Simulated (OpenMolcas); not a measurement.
# Pd⁵⁺ among point charges: CASSCF and CASPT2 levels and susceptibility

How does a field of 8 point charges split the states of Pd⁵⁺, and what χT follows?

Program: OpenMolcas 26.06. Level of theory: state-averaged CASSCF and CASPT2, spin-orbit coupling by RASSI with atomic mean-field integrals. These are calculated values, not measurements, unless marked.

**1. The system**

```
Species                           : Pd⁵⁺ (palladium, Z = 46, 41 electrons)
Basis                             : ANO-RCC-VDZP [6s5p3d1f], 43 functions
Scalar Hamiltonian                : DKH2, point nucleus
Inactive shells                   : 1s 2s 2p 3s 3p 3d 4s 4p
Active space                      : 5 electrons in 5 orbitals (4d)
Some configurations of this space : 4d5
Orbitals                          : optimised for each spin and parity, averaged over all roots
```

The outer shells:

4d5
```
4d [↑ ][↑ ][↑ ][↑ ][↑ ]
```

The ion sits among 8 point charges of -1 e arranged as a cube (Oh), 2.26 Å from the ion.

The work runs as a chain of OpenMolcas steps in one folder; each step below is one input file. Labels, J, g values, rates, χT and fits are worked out afterwards by a script from the matrices that RASSI stores. The input lists half of the charges; inversion (Group=XYZ) makes the rest.

**2. One- and two-electron integrals**

File a.inp:

```
&GATEWAY
Coord
1

Pd 0.0 0.0 0.0
Basis=ANO-RCC-VDZP
Group=XYZ
NoMove
AngMom=0.0 0.0 0.0
AMFI
XField
4 Angstrom 0
1.304812 1.304812 1.304812 -1.000000
1.304812 1.304812 -1.304812 -1.000000
1.304812 -1.304812 1.304812 -1.000000
1.304812 -1.304812 -1.304812 -1.000000
&SEWARD
```

The run is started by

```sh
$ OMP_NUM_THREADS=1 MOLCAS_MEM=1689 MOLCAS_PROJECT=a pymolcas a.inp > a.log
```

Log:

```text
Basis set label: PD.ANO-RCC...6S5P3D1F.

      Electronic valence basis set:
      ------------------
      Associated Effective Charge  46.000000 au
      Associated Actual Charge     46.000000 au
      Nuclear Model: Point charge

      Shell  nPrim  nBasis  Cartesian Spherical Contaminant
         s      21       6        X
         p      18       5        X
         d      13       3                 X
         f       6       1                 X
                  Relativistic Douglas-Kroll-Hess integrals:
                    - DKH order of Hamiltonian: 2
                    - DKH order of Properties : 0
                  Atomic mean-field integrals
```

**3. Reference wave functions, sextets of even parity, 1 root**

File a.inp:

```
&RASSCF
FileOrb=start.orb
Symmetry=1
Spin=6
nActEl=5 0 0
Inactive=9 9
Ras2=5 0
CIRoot=1 1 1
SDav=1
CIMx=300
Iter=120 100
PrWF=0.3
OrbListing=Nothing
MaxOrb=0
>>> COPY $Project.JobIph JOB001
```

start.orb holds the contracted functions of the basis, ordered by shell, or the orbitals of the step before.

Log:

```text
Wave function specifications:
      -----------------------------

      Number of closed shell electrons          36
      Number of electrons in active shells       5
      Max number of holes in RAS1 space          0
      Max nr of electrons in RAS3 space          0
      Number of inactive orbitals               18
      Number of active orbitals                  5
      Number of secondary orbitals              20
      Spin quantum number                      2.5
      State symmetry                             1
Orbital specifications:
      -----------------------

      Symmetry species                           1   2
                                                ag  au
      Frozen orbitals                            0   0
      Inactive orbitals                          9   9
      Active orbitals                            5   0
      RAS1 orbitals                              0   0
      RAS2 orbitals                              5   0
      RAS3 orbitals                              0   0
      Secondary orbitals                         7  13
      Deleted orbitals                           0   0
      Number of basis functions                 21  22
      Number of CSFs                             1
      Number of root(s) required                 1
      Iter CI   SX   CI       RASSCF       Energy    max ROT     max BLB   max BLB  Level Ln srch  Step   QN
          iter iter root      energy       change     param      element    value   shift minimum  type update
 Nr of preliminary CI iterations:   1
      Total energies have been shifted. Add                -5000.00 au
        1   1    6    1   -44.17380051    0.00E+00   2.44E-01*   9  12 2  7.46E-01*  0.00   0.00    SX    NO
        2   1    6    1   -45.25822403   -1.08E+00*  4.36E-02    7  13 2  1.81E-01*  0.00   0.00    SX    NO
        3   1    5    1   -45.28843903   -3.02E-02*  2.08E-03    7  13 2  2.50E-02*  0.00   0.00    SX    NO
        4   1    4    1   -45.28868714   -2.48E-04*  1.08E-03   14  21 1  1.82E-03*  0.00   0.00    SX    NO
        5   1    4    1   -45.28869568   -8.54E-06*  1.90E-04    9  15 2  8.71E-04*  0.00   0.79    QN   YES
        6   1    4    1   -45.28869641   -7.33E-07*  3.08E-06    7  10 2 -2.56E-05   0.00   1.01    QN   YES
        7   1    3    1   -45.28869641   -4.44E-10   2.20E-07    8  11 2 -1.38E-06   0.00   1.05    QN   YES
      Convergence after  7 iterations
        8   1    3    1   -45.28869641   -9.09E-13   2.20E-07    8  14 2 -4.43E-08   0.00   1.05    QN   YES
      Natural orbitals and occupation numbers for root  1
      sym 1:   1.000000   1.000000   1.000000   1.000000   1.000000
::    RASSCF root number  1 Total energy:  -5045.28869641
```

**4. Reference wave functions, quartets of even parity, 24 roots**

File a.inp:

```
&RASSCF
FileOrb=start.orb
Symmetry=1
Spin=4
nActEl=5 0 0
Inactive=9 9
Ras2=5 0
CIRoot=24 24 1
SDav=24
CIMx=300
Iter=120 100
PrWF=0.3
OrbListing=Nothing
MaxOrb=0
>>> COPY $Project.JobIph JOB002
```

The run is started by

```sh
$ OMP_NUM_THREADS=1 MOLCAS_MEM=1689 MOLCAS_PROJECT=a pymolcas a.inp > a.log
```

Log (excerpt; [...] marks lines left out):

```text
[...]
      Number of active orbitals                  5
[...]
      Spin quantum number                      1.5
[...]
      Active orbitals                            5   0
[...]
      Number of CSFs                            24
      Number of root(s) required                24
[...]
      Convergence after  7 iterations
[...]
      Natural orbitals and occupation numbers for root  1
      sym 1:   0.665860   0.997429   1.006260   0.996092   1.334359
      Natural orbitals and occupation numbers for root  2
      sym 1:   0.991763   0.963462   1.303861   0.699476   1.041437
      Natural orbitals and occupation numbers for root  3
      sym 1:   1.303138   0.700279   0.991739   0.962652   1.042192
::    RASSCF root number  1 Total energy:  -5045.13896331
::    RASSCF root number  2 Total energy:  -5045.13896331
::    RASSCF root number  3 Total energy:  -5045.13896331
[...]
::    RASSCF root number 21 Total energy:  -5045.03811331
::    RASSCF root number 22 Total energy:  -5045.03811123
::    RASSCF root number 23 Total energy:  -5045.03811123
::    RASSCF root number 24 Total energy:  -5045.03811123
```

**5. CASSCF: doublets of even parity, 75 roots**

File a.inp:

```
&RASSCF
FileOrb=start.orb
Symmetry=1
Spin=2
nActEl=5 0 0
Inactive=9 9
Ras2=5 0
CIRoot=75 75 1
SDav=75
CIMx=300
Iter=120 100
PrWF=0.3
OrbListing=Nothing
MaxOrb=0
>>> COPY $Project.JobIph JOB003
```

The run is started by

```sh
$ OMP_NUM_THREADS=1 MOLCAS_MEM=1689 MOLCAS_PROJECT=a pymolcas a.inp > a.log
```

Log (excerpt; [...] marks lines left out):

```text
[...]
      Number of active orbitals                  5
[...]
      Spin quantum number                      0.5
[...]
      Active orbitals                            5   0
[...]
      Number of CSFs                            75
      Number of root(s) required                75
[...]
      Convergence after  6 iterations
[...]
      Natural orbitals and occupation numbers for root  1
      sym 1:   0.818769   0.818944   1.223067   0.958178   1.181042
      Natural orbitals and occupation numbers for root  2
      sym 1:   0.816676   0.814442   1.183783   0.962596   1.222503
      Natural orbitals and occupation numbers for root  3
      sym 1:   0.816888   0.962326   1.183617   0.814632   1.222537
::    RASSCF root number  1 Total energy:  -5045.07362681
::    RASSCF root number  2 Total energy:  -5045.07362681
::    RASSCF root number  3 Total energy:  -5045.07362681
[...]
::    RASSCF root number 27 Total energy:  -5045.02305458
::    RASSCF root number 28 Total energy:  -5045.02305458
::    RASSCF root number 29 Total energy:  -5045.02279590
::    RASSCF root number 30 Total energy:  -5045.02279590
```

**6. RASSI: spin-orbit coupling between the states**

File a.inp:

```
&RASSI
NrOfJobIphs=3 1 24 75
1
1 2 3 4 5 6 7 8 9 10 11 12 13 14 15 16 17 18 19 20 21 22 23 24
1 2 3 4 5 6 7 8 9 10 11 12 13 14 15 16 17 18 19 20 21 22 23 24 25 26 27
28 29 30 31 32 33 34 35 36 37 38 39 40 41 42 43 44 45 46 47 48 49 50 51
52 53 54 55 56 57 58 59 60 61 62 63 64 65 66 67 68 69 70 71 72 73 74 75
IphNames
JOB001
JOB002
JOB003
EJob
SpinOrbit
DIPRint=1.0
SOCoupling=1000.0
Subsets=2
Property=9
'ANGMOM' 1 'ANGMOM' 2 'ANGMOM' 3 'MLTPL  1' 1 'MLTPL  1' 2 'MLTPL  1' 3
'AMFI' 1 'AMFI' 2 'AMFI' 3
SOProperty=3
'ANGMOM' 1 'ANGMOM' 2 'ANGMOM' 3
```

Log:

```text
SPIN-FREE ENERGIES:
  (Shifted by EMIN (a.u.) =      -5045.2886964088)

 SF State       Relative EMIN(au)   Rel lowest level(eV)    D:o, cm**(-1)      L_eff

     1             0.0000000000        0.0000000000              0.0000         0.0
     2             0.1497330979        4.0744451596          32862.6165         3.9
     3             0.1497330979        4.0744451596          32862.6165         3.9
     4             0.1497330979        4.0744451596          32862.6165         3.9
     5             0.1506314177        4.0988896870          33059.7749         4.0
     6             0.1506440260        4.0992327784          33062.5421         4.0
     7             0.1506440260        4.0992327784          33062.5421         4.0
     8             0.1506440260        4.0992327784          33062.5421         4.0
     9             0.1506923770        4.1005484749          33073.1539         4.0
    10             0.1506923770        4.1005484749          33073.1539         4.0
    11             0.1770632776        4.8181372367          38860.8976         1.2
    12             0.1770632776        4.8181372367          38860.8976         1.2
    13             0.1770632776        4.8181372367          38860.8976         1.2
    14             0.1850916111        5.0365993192          40622.9131         2.0
    15             0.1850916111        5.0365993192          40622.9131         2.0
    16             0.1850916111        5.0365993192          40622.9131         2.0
    17             0.1852007720        5.0395697410          40646.8712         2.0
    18             0.1852007720        5.0395697410          40646.8712         2.0
    26             0.2150696016        5.8523419980          47202.3215         6.0
    27             0.2150696016        5.8523419980          47202.3215         6.0
    28             0.2150696016        5.8523419980          47202.3215         6.0
    29             0.2155580891        5.8656344205          47309.5321         6.0
    30             0.2155580891        5.8656344205          47309.5321         6.0
    31             0.2155580891        5.8656344205          47309.5321         6.0
    32             0.2155872075        5.8664267721          47315.9229         6.0
    33             0.2159585915        5.8765326459          47397.4323         6.0
    34             0.2159585915        5.8765326459          47397.4323         6.0
    35             0.2159585915        5.8765326459          47397.4323         6.0
    36             0.2160893915        5.8800918946          47426.1395         6.0
    37             0.2161332015        5.8812840273          47435.7547         6.0
    38             0.2161332015        5.8812840273          47435.7547         6.0
    39             0.2429770201        6.6117415431          53327.2919         2.4
    40             0.2429770201        6.6117415431          53327.2919         2.4
    41             0.2429770201        6.6117415431          53327.2919         2.4
    42             0.2457839101        6.6881209100          53943.3331         2.1
    43             0.2457839101        6.6881209100          53943.3331         2.1
    19             0.2498033225        6.7974946949          54825.4921         3.0
    20             0.2505830997        6.8187135115          54996.6334         3.0
    21             0.2505830997        6.8187135115          54996.6334         3.0
    22             0.2505830997        6.8187135115          54996.6334         3.0
Eigenvalues of complex Hamiltonian:
   -----------------------------------
  (Shifted by EMIN (a.u.) =      -5045.2886964088)

 SO State       Relative EMIN(au)   Rel lowest level(eV)    D:o, cm**(-1)     J-value

     1            -0.0024853268        0.0000000000              0.0000         2.1
     2            -0.0024853268        0.0000000000              0.0000         1.9
     3            -0.0024853268        0.0000000000              0.0000         2.1
     4            -0.0024853268        0.0000000000              0.0000         1.8
     5            -0.0024850098        0.0000086268              0.0696         2.0
     6            -0.0024850098        0.0000086268              0.0696         2.0
     7             0.1442856011        3.9938404097          32212.4953         2.4
     8             0.1442856011        3.9938404097          32212.4953         1.5
     9             0.1442856011        3.9938404097          32212.4953         2.4
    10             0.1442856011        3.9938404097          32212.4953         1.8
    11             0.1458303690        4.0358756859          32551.5327         2.0
    12             0.1458303690        4.0358756859          32551.5327         2.0
    13             0.1468094851        4.0625187902          32766.4238         2.9
    14             0.1468094851        4.0625187902          32766.4238         2.9
    15             0.1470556629        4.0692176306          32820.4536         3.2
    16             0.1470556629        4.0692176306          32820.4536         3.0
    17             0.1470556629        4.0692176306          32820.4536         2.8
    18             0.1470556629        4.0692176306          32820.4536         3.0
    19             0.1472873619        4.0755224813          32871.3056         3.7
    20             0.1472873619        4.0755224813          32871.3056         3.7
    21             0.1479742033        4.0942123893          33022.0499         3.2
    22             0.1479742033        4.0942123893          33022.0499         3.3
    23             0.1479742033        4.0942123893          33022.0499         5.0
    24             0.1479742033        4.0942123893          33022.0499         5.0
    25             0.1481209395        4.0982052840          33054.2548         4.8
    26             0.1481209395        4.0982052840          33054.2548         4.3
    27             0.1481209395        4.0982052840          33054.2548         3.6
    28             0.1481209395        4.0982052840          33054.2548         4.2
    29             0.1481852862        4.0999562454          33068.3772         4.0
    30             0.1481852862        4.0999562454          33068.3772         4.0
    31             0.1482020127        4.1004113963          33072.0483         3.6
    32             0.1482020127        4.1004113963          33072.0483         3.6
    33             0.1485627408        4.1102273090          33151.2190         4.0
    34             0.1485627408        4.1102273090          33151.2190         4.0
    35             0.1486720864        4.1132027546          33175.2175         3.3
    36             0.1486720864        4.1132027546          33175.2175         3.8
    37             0.1486720864        4.1132027546          33175.2175         3.2
    38             0.1486720864        4.1132027546          33175.2175         3.9
    39             0.1493370654        4.1312977555          33321.1636         3.1
    40             0.1493370654        4.1312977555          33321.1636         4.1
    41             0.1493370654        4.1312977555          33321.1636         3.1
Weights of the five most important spin-orbit-free states for each spin-orbit state.

 SO State  Total energy (au)           Spin-free states, spin, and weights
 -------------------------------------------------------------------------------------------------------
    1        -0.002485       1 2.5  0.9858   12 1.5  0.0052   13 1.5  0.0050   11 1.5  0.0032    2 1.5  0.0002
    2        -0.002485       1 2.5  0.9858   11 1.5  0.0063   12 1.5  0.0042   13 1.5  0.0029    4 1.5  0.0003
    3        -0.002485       1 2.5  0.9858   12 1.5  0.0049   11 1.5  0.0048   13 1.5  0.0037    2 1.5  0.0002
    4        -0.002485       1 2.5  0.9858   13 1.5  0.0063   11 1.5  0.0036   12 1.5  0.0035    3 1.5  0.0003
    5        -0.002485       1 2.5  0.9858   12 1.5  0.0045   11 1.5  0.0045   13 1.5  0.0045    4 1.5  0.0002
    6        -0.002485       1 2.5  0.9858   12 1.5  0.0045   11 1.5  0.0045   13 1.5  0.0045    3 1.5  0.0002
    7         0.144286       3 1.5  0.2984    4 1.5  0.1868    5 1.5  0.1054    9 1.5  0.0658   10 1.5  0.0658
    8         0.144286       2 1.5  0.3438    4 1.5  0.1278    5 1.5  0.1054    3 1.5  0.0738   10 1.5  0.0658
    9         0.144286       4 1.5  0.2364    3 1.5  0.2338    5 1.5  0.1054    2 1.5  0.0753    9 1.5  0.0658
   10         0.144286       2 1.5  0.2479    4 1.5  0.1763    3 1.5  0.1214    5 1.5  0.1054   10 1.5  0.0658
   11         0.145830       7 1.5  0.1766    6 1.5  0.1766    8 1.5  0.1766   10 1.5  0.1180    9 1.5  0.1180
   12         0.145830       7 1.5  0.1766    6 1.5  0.1766    8 1.5  0.1766   10 1.5  0.1180    9 1.5  0.1180
```

Time for these steps: 26 s (1 thread of Arm Neoverse V1, shared host).

Spin-free states, with their symmetry labels:

```
state  degeneracy  E (cm-1)  free-ion L (%)
  6A1           1         0         S (100)
  4T1           3     32863          G (97)
  4A1           1     33060         G (100)
  4T2           3     33063         G (100)
   4E           2     33073         G (100)
  4T1           3     38861          P (97)
  4T2           3     40623         D (100)
   4E           2     40647         D (100)
  2T2           3     47202          I (98)
  2T1           3     47310          I (99)
  2A2           1     47316          I (98)
  2T2           3     47397          I (99)
  2A1           1     47426         I (100)
   2E           2     47436         I (100)
  2T2           3     53327          D (75)
   2E           2     53943          D (98)
  4A2           1     54825         F (100)
  4T1           3     54997         F (100)
  4T2           3     54997          F (99)
  2T1           3     55125          F (98)
  2A2           1     55303          F (98)
  2T2           3     55620          F (73)
  2T1           3     58302          H (91)
   2E           2     58358          H (81)
```

With spin-orbit coupling:

| E (cm-1) | Degeneracy | Label | 2S+1 | g |
| --- | --- | --- | --- | --- |
| 0.0 | 4 | Γ8 | 6 |  |
| 0.1 | 2 | Γ7 | 6 | 3.33 3.33 3.33 |
| 32212 | 4 | Γ8 | 4 |  |
| 32552 | 2 | Γ7 | 4 | 1.16 1.16 1.16 |
| 32766 | 2 | Γ6 | 4 | 0.78 0.78 0.78 |
| 32820 | 4 | Γ8 | 4 |  |
| 32871 | 2 | Γ7 | 4 | 1.28 1.28 1.28 |
| 33022 | 4 | Γ8 | 4 |  |
| 33054 | 4 | Γ8 | 4 |  |
| 33068 | 2 | Γ6 | 4 | 0.42 0.42 0.42 |
| 33072 | 2 | Γ7 | 4 | 0.26 0.26 0.26 |
| 33151 | 2 | Γ6 | 4 | 1.48 1.48 1.48 |
| 33175 | 4 | Γ8 | 4 |  |
| 33321 | 4 | Γ8 | 4 |  |
| 36183 | 2 | Γ7 | 4 | 2.43 2.43 2.43 |
| 36329 | 4 | Γ8 | 4 |  |
| 37099 | 4 | Γ8 | 4 |  |
| 38270 | 2 | Γ6 | 4 | 2.08 2.08 2.08 |
| 40220 | 2 | Γ7 | 4 | 4.28 4.28 4.28 |
| 40489 | 4 | Γ8 | 4 |  |
| 40639 | 2 | Γ6 | 4 | 3.28 3.28 3.28 |
| 41972 | 2 | Γ6 | 4 | 0.56 0.56 0.56 |
| 42580 | 2 | Γ7 | 4 | 2.43 2.43 2.43 |
| 42585 | 4 | Γ8 | 4 |  |

The table of states holds 24 of 43 computed; the rest, higher up, is left out. Principal g values are given for doublets only; a zero marks a field direction without first-order Zeeman splitting.

Powder χT (cm³ K/mol): 4.36 at 2 K, 4.36 at 5 K, 4.36 at 10 K, 4.36 at 20 K, 4.36 at 50 K, 4.36 at 100 K, 4.36 at 150 K, 4.36 at 200 K, 4.36 at 250 K, 4.36 at 300 K.

A ligand-field fit to the states below 45000 cm-1 gives 10Dq = -1145 cm-1, B = 1086 cm-1 and C = 4440 cm-1 (C/B = 4.09), with a deviation of 13 cm-1.

(Part 1 of 2 ends here.)
